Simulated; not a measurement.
Program: an electronic-structure code.

The input (input.yaml):

```yaml
crystal:
  lattice:
    - [0.0, 3.882, 3.882]
    - [3.882, 0.0, 3.882]
    - [3.882, 3.882, 0.0]
  atoms:
    - { symbol: Mg, position: [-0.07045144, 0.0924075, -0.04874605] }
    - { symbol: O, position: [0.18523445, 0.35845686, 0.19641199] }
    - { symbol: Mg, position: [-0.07119607, 0.11073648, 0.44036203] }
    - { symbol: O, position: [0.16672959, 0.34498372, 0.69010748] }
    - { symbol: Mg, position: [-0.11689834, 0.63025972, -0.03782113] }
    - { symbol: O, position: [0.19339698, 0.8351918, 0.17805307] }
    - { symbol: Mg, position: [-0.05367675, 0.58392895, 0.4502663] }
    - { symbol: O, position: [0.17047534, 0.86819057, 0.66462633] }
    - { symbol: Mg, position: [0.42894676, 0.0622858, -0.03089519] }
    - { symbol: O, position: [0.69286212, 0.34576929, 0.18896313] }
    - { symbol: Mg, position: [0.43116782, 0.10995781, 0.4323676] }
    - { symbol: O, position: [0.69528165, 0.34513203, 0.69092546] }
    - { symbol: Mg, position: [0.45383577, 0.60968573, -0.06781068] }
    - { symbol: O, position: [0.68942927, 0.84794496, 0.20437688] }
    - { symbol: Mg, position: [0.44874776, 0.59634541, 0.40226012] }
    - { symbol: O, position: [0.69844272, 0.85716791, 0.6759407] }
    - { symbol: Na, position: [0.30275882, 0.47722662, 0.80068176] }
total_charge: 1
basis:
  ecutwfc: 420.0
kpoints:
  mp_grid: { grid: [2, 2, 2] }
hamiltonian:
  xc: pbe
  pseudopotentials: { kind: paw, paw: { folder: soft_1 } }
scf:
  occupations: { method: fermi_dirac, width: 0.02 }
  lower_state_search: "off"
  max_iter: 61
md:
  timestep: 1.5
  n_steps: 25
  ensemble: nvt_langevin
  temperature: 840.0
  initial_velocities: maxwell_boltzmann
  seed: 62336
  pressure: 1.0
```

Command:

```bash
$ dft run input.yaml --threads 1 --pin off --max-ram 3072MiB --backend cpu --events-out ev --progress --plain --runs-dir out
```

What happens when this is run?

The input was rejected before any iteration.

```
Error: invalid value for `md.pressure`: only applies to ensemble: npt_langevin — drop it or switch ensemble
```

The PBE dynamics run behind this (17 atoms in its input) lasted 0.02 s of wall time on one thread of Intel Xeon 6975P-C (Granite Rapids). The host was shared, so the time is rough. The program was a development build.
